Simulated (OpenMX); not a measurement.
# KBr (Pm-3m) in OpenMX: notebook

One crystal, KBr, is run at these levels: PBE+D4; tasks: density of states.

Program: OpenMX 3.8.5. These are calculated values, not measurements. Logs are shortened: lines on timing, memory, paths and dates and some standing lists are left out, and cuts for length are marked.

## 1. Starting point

It takes space group Pm-3m (No. 221, cubic). The conventional cell has a = 4.043 Å, b = 4.043 Å, c = 4.043 Å, α = 90.00°, β = 90.00°, γ = 90.00°. Br (site symmetry m-3m) has 8 K at 3.50 Å as nearest neighbours. K (site symmetry m-3m) is surrounded by 8 Br at 3.50 Å.

Measurements of this composition are mostly on another form, of space group No. 225.

## 2. Density of states, PBE+D4 (volume scaled by 0.8)

File run.py:

```python
from ase.io import read
from ase.calculators.openmx import OpenMX
from ase.calculators.mixing import SumCalculator
from dftd4.ase import DFTD4

atoms = read('KBr.cif')

def calculator():
    omx = OpenMX(
        label='KBr',
        command='openmx',
        nohup=True,
        xc='GGA-PBE',
        kpts=(7, 7, 7),
        system_currentdirectory='./',
        data_path='./DFT_DATA13',
        level_of_fileout=0,
        definition_of_atomic_species=[['Br', 'Br7.0-s3p2d2', 'Br_PBE13'], ['K', 'K10.0-s3p2d1', 'K_PBE13']],
        atoms_speciesandcoordinates_unit='Ang',
        atoms_speciesandcoordinates=[['1', 'Br', '0', '0', '0', 3.5, 3.5], ['2', 'K', '0', '0', '0', 4.5, 4.5]],
        scf_spinpolarization='off',
        scf_electronictemperature=580.226,
        scf_energycutoff=300.0,
        scf_maxiter=100,
        scf_eigenvaluesolver='band',
        scf_mixing_type='rmm-diisk',
        scf_init_mixing_weight=0.05,
        scf_min_mixing_weight=0.001,
        scf_max_mixing_weight=0.3,
        scf_mixing_history=25,
        scf_mixing_startpulay=8,
        scf_criterion=1e-08,
        dos_fileout=True,
        dos_erange=(-25.0, 15.0),
        dos_kgrid=(9, 9, 9),
    )
    return SumCalculator([omx, DFTD4(method='pbe')])

atoms.calc = calculator()
print('forces_eV_A', atoms.get_forces().round(6).tolist())
print('energy_eV', round(atoms.get_potential_energy(), 6))
print('dispersion_eV', round(atoms.calc.mixer.calcs[1].get_potential_energy(atoms), 6))
```

File KBr.cif:

```cif
data_KBr
_cell_length_a 3.75365196
_cell_length_b 3.75365196
_cell_length_c 3.75365196
_cell_angle_alpha 90.00000000
_cell_angle_beta 90.00000000
_cell_angle_gamma 90.00000000
_space_group_name_H-M_alt 'P1'
_space_group_name_Hall 'P 1'
_space_group_IT_number 1
loop_
_space_group_symop_operation_xyz
'x,y,z'
loop_
_atom_site_label
_atom_site_type_symbol
_atom_site_symmetry_multiplicity
_atom_site_Wyckoff_symbol
_atom_site_fract_x
_atom_site_fract_y
_atom_site_fract_z
_atom_site_occupancy
Br1 Br 1 a 0.5000000000 0.5000000000 0.5000000000 1
K1 K 1 a 0.0000000000 0.0000000000 0.0000000000 1
```

Potentials or basis: OpenMX 2013 PBE set, Br7.0-s3p2d2, K10.0-s3p2d1, grid cutoff 300 Ry.

The run is started by

```
python run.py > run.log
DosMain KBr.Dos.val KBr.Dos.vec < dos.in
DosMain KBr.Dos.val KBr.Dos.vec < pdos.in
```

Standard output:

```text
Required cutoff energy (Ryd) for 3D-grids = 300.0000
      Used cutoff energy (Ryd) for 3D-grids = 313.8442, 313.8442, 313.8442
  Num. of grids of a-, b-, and c-axes = 40, 40, 40

  Num.Grid1.    40
  Num.Grid2.    40
  Num.Grid3.    40

  Cell_Volume =    356.909833694058 (Bohr^3)
  GridVol     =      0.005576716151 (Bohr^3)
  Cell vectors (bohr) of the grid cell (gtv)
    gtv_a =  0.177334341522,  0.000000000000,  0.000000000000
    gtv_b =  0.000000000000,  0.177334341522,  0.000000000000
    gtv_c =  0.000000000000,  0.000000000000,  0.177334341522
    |gtv_a| =  0.177334341522
    |gtv_b| =  0.177334341522
    |gtv_c| =  0.177334341522

***********************************************************

***********************************************************
                  SCF history at MD= 1
***********************************************************

   SCF=   1  NormRD=  1.000000000000  Uele= -10.339623796592
   SCF=   2  NormRD=  0.338827431307  Uele= -10.336360292566
   SCF=   3  NormRD=  0.311219341845  Uele= -10.332786257149
   SCF=   4  NormRD=  0.183467912166  Uele= -10.315549088120
   SCF=   5  NormRD=  0.118827772274  Uele= -10.305595839063
   SCF=   6  NormRD=  0.082368835421  Uele= -10.299598201639
   SCF=   7  NormRD=  0.058996319246  Uele= -10.295840216764
   SCF=   8  NormRD=  0.042730206140  Uele= -10.293404709291
   SCF=   9  NormRD=  0.001879750486  Uele= -10.288179360701
   SCF=  10  NormRD=  0.000332529907  Uele= -10.288036616139
   SCF=  11  NormRD=  0.000022368734  Uele= -10.288015250023
   SCF=  12  NormRD=  0.000001915768  Uele= -10.288030065799
   SCF=  13  NormRD=  0.000000048933  Uele= -10.288031482843
   SCF=  14  NormRD=  0.000000003387  Uele= -10.288031453900
   SCF=  15  NormRD=  0.000000000455  Uele= -10.288031452006

***********************************************************
        Total energy (Hartree) at MD = 1
***********************************************************

  Uele.        -10.288031452006

  Ukin.         14.690776436732
  UH0.        -651.370143192875
  UH1.           0.006206055999
  Una.         -22.301600101129
  Unl.           6.701214776118
  Uxc0.         -4.200465820049
  Uxc1.         -4.200465820049
  Ucore.       617.797277928909
  Uhub.          0.000000000000
  Ucs.           0.000000000000
  Uzs.           0.000000000000
  Uzo.           0.000000000000
  Uef.           0.000000000000
[... 91 lines left out ...]
   13    0.10181813301141   0.10181813301141
   14    0.10181813385110   0.10181813385110
   [... 19 higher levels ...]

***********************************************************
                   Mulliken populations
***********************************************************

  Total spin moment (muB)   0.000000000

                    Up spin      Down spin     Sum           Diff
      1   Br      3.650001032  3.650001032   7.300002065   0.000000000
      2    K      4.349998968  4.349998968   8.699997935   0.000000000

 Sum of MulP: up   =     8.00000 down          =     8.00000
              total=    16.00000 ideal(neutral)=    16.00000

  Decomposed Mulliken populations

    1   Br          Up spin      Down spin     Sum           Diff
            multiple
  s           0    0.967532824  0.967532824   1.935065647   0.000000000
   sum over m      0.967532824  0.967532824   1.935065647   0.000000000
  s           1   -0.002899925 -0.002899925  -0.005799851   0.000000000
   sum over m     -0.002899925 -0.002899925  -0.005799851   0.000000000
  s           2    0.000355587  0.000355587   0.000711174   0.000000000
   sum over m      0.000355587  0.000355587   0.000711174   0.000000000
   sum over m+mul  0.964988485  0.964988485   1.929976970   0.000000000
  px          0    0.882163735  0.882163735   1.764327469   0.000000000
  py          0    0.882163588  0.882163588   1.764327177   0.000000000
  pz          0    0.882163623  0.882163623   1.764327246   0.000000000
   sum over m      2.646490946  2.646490946   5.292981891   0.000000000
  px          1    0.005448181  0.005448181   0.010896362   0.000000000
  py          1    0.005448044  0.005448044   0.010896087   0.000000000
  pz          1    0.005448064  0.005448064   0.010896129   0.000000000
   sum over m      0.016344289  0.016344289   0.032688578   0.000000000
   sum over m+mul  2.662835234  2.662835234   5.325670469   0.000000000
  d3z^2-r^2   0    0.005768865  0.005768865   0.011537730   0.000000000
  dx^2-y^2    0    0.005768867  0.005768867   0.011537733   0.000000000
  dxy         0    0.001672198  0.001672198   0.003344396   0.000000000
  dxz         0    0.001672197  0.001672197   0.003344395   0.000000000
  dyz         0    0.001672198  0.001672198   0.003344396   0.000000000
   sum over m      0.016554325  0.016554325   0.033108650   0.000000000
  d3z^2-r^2   1    0.004422212  0.004422212   0.008844424   0.000000000
  dx^2-y^2    1    0.004422207  0.004422207   0.008844413   0.000000000
  dxy         1   -0.001073805 -0.001073805  -0.002147609   0.000000000
  dxz         1   -0.001073804 -0.001073804  -0.002147608   0.000000000
  dyz         1   -0.001073822 -0.001073822  -0.002147645   0.000000000
   sum over m      0.005622988  0.005622988   0.011245976   0.000000000
   sum over m+mul  0.022177313  0.022177313   0.044354626   0.000000000

    2    K          Up spin      Down spin     Sum           Diff
            multiple
  s           0    1.012154887  1.012154887   2.024309774   0.000000000
   sum over m      1.012154887  1.012154887   2.024309774   0.000000000
  s           1    0.124139134  0.124139134   0.248278268   0.000000000
   sum over m      0.124139134  0.124139134   0.248278268   0.000000000
  s           2    0.003209198  0.003209198   0.006418396   0.000000000
   sum over m      0.003209198  0.003209198   0.006418396   0.000000000
   sum over m+mul  1.139503219  1.139503219   2.279006438   0.000000000
  px          0    1.002468951  1.002468951   2.004937903   0.000000000
  py          0    1.002468931  1.002468931   2.004937862   0.000000000
  pz          0    1.002468938  1.002468938   2.004937876   0.000000000
   sum over m      3.007406820  3.007406820   6.014813641   0.000000000
  px          1    0.025062597  0.025062597   0.050125194   0.000000000
  py          1    0.025062855  0.025062855   0.050125710   0.000000000
  pz          1    0.025062818  0.025062818   0.050125636   0.000000000
   sum over m      0.075188270  0.075188270   0.150376540   0.000000000
   sum over m+mul  3.082595090  3.082595090   6.165190181   0.000000000
  d3z^2-r^2   0    0.013361542  0.013361542   0.026723084   0.000000000
  dx^2-y^2    0    0.013361524  0.013361524   0.026723048   0.000000000
  dxy         0    0.033725843  0.033725843   0.067451686   0.000000000
  dxz         0    0.033725827  0.033725827   0.067451654   0.000000000
  dyz         0    0.033725923  0.033725923   0.067451846   0.000000000
   sum over m      0.127900658  0.127900658   0.255801317   0.000000000
   sum over m+mul  0.127900658  0.127900658   0.255801317   0.000000000

***********************************************************
       xyz-coordinates (Ang) and forces (Hartree/Bohr)
***********************************************************

<coordinates.forces
  2
    1    Br     1.87683   1.87683   1.87683  -0.000000000023  0.000000000000 -0.000000000000
    2     K     0.00000   0.00000   0.00000   0.000000000023 -0.000000000000  0.000000000000
coordinates.forces>

***********************************************************
       Fractional coordinates of the final structure
***********************************************************

     1     Br     0.50000000000000   0.50000000000000   0.50000000000000
     2      K     0.00000000000000   0.00000000000000   0.00000000000000
```

It took 72 s on 1 thread of Arm Neoverse V2, shared host; peak memory 1.1 GiB.

What came out:

* Free energy: -1167.0908 eV
* Band gap on the k mesh: 4.81 eV, indirect (least direct gap 5.10 eV)
* Mulliken charges: Br -0.30; K +0.30 e
* Dispersion energy per atom: -0.171 eV

States per cell in windows of 0.5 eV (zero at the valence-band top; states under -8 eV left out):
```csv
from (eV),total,Br1_p,K2_d,K2_s,Br1_d,K2_p,Br1_s
-8.0,0.00,0.00,0.00,0.00,0.00,0.00,0.00
-7.5,0.00,0.00,0.00,0.00,0.00,0.00,0.00
-7.0,0.00,0.00,0.00,0.00,0.00,0.00,0.00
-6.5,0.00,0.00,0.00,0.00,0.00,0.00,0.00
-6.0,0.00,0.00,0.00,0.00,0.00,0.00,0.00
-5.5,0.00,0.00,0.00,0.00,0.00,0.00,0.00
-5.0,0.00,0.00,0.00,0.00,0.00,0.00,0.00
-4.5,0.00,0.00,0.00,0.00,0.00,0.00,0.00
-4.0,0.00,0.00,0.00,0.00,0.00,0.00,0.00
-3.5,0.00,0.00,0.00,0.00,0.00,0.00,0.00
-3.0,0.04,0.04,0.00,0.01,0.00,0.00,0.00
-2.5,0.59,0.49,0.02,0.08,0.00,0.01,0.00
-2.0,2.18,1.86,0.11,0.11,0.01,0.09,0.00
-1.5,0.96,0.84,0.04,0.03,0.01,0.04,0.00
-1.0,1.06,0.97,0.03,0.02,0.01,0.03,0.00
-0.5,1.41,1.34,0.04,0.00,0.01,0.02,0.00
0.0,0.01,0.01,0.00,0.00,0.00,0.00,0.00
0.5,0.00,0.00,0.00,0.00,0.00,0.00,0.00
1.0,0.00,0.00,0.00,0.00,0.00,0.00,0.00
1.5,0.00,0.00,0.00,0.00,0.00,0.00,0.00
2.0,0.00,0.00,0.00,0.00,0.00,0.00,0.00
2.5,0.00,0.00,0.00,0.00,0.00,0.00,0.00
3.0,0.00,0.00,0.00,0.00,0.00,0.00,0.00
3.5,0.00,0.00,0.00,0.00,0.00,0.00,0.00
4.0,0.00,0.00,0.00,0.00,0.00,0.00,0.00
4.5,0.00,0.00,0.00,0.00,0.00,0.00,0.00
5.0,0.04,0.00,0.01,0.03,0.00,0.00,0.00
5.5,0.24,0.00,0.10,0.10,0.05,0.00,0.00
6.0,0.66,0.02,0.32,0.20,0.14,0.00,0.01
6.5,1.13,0.04,0.61,0.27,0.22,0.01,0.02
7.0,1.28,0.04,0.69,0.22,0.23,0.15,0.06
7.5,1.00,0.03,0.53,0.06,0.22,0.19,0.03
```

Caveat: Mulliken charges move with the basis; an odd mesh through Γ misses points on the zone boundary, where band edges often lie; the basis of atomic orbitals isn't converged, which shifts pressures, moduli and gaps.

[end of part 1 of 2]
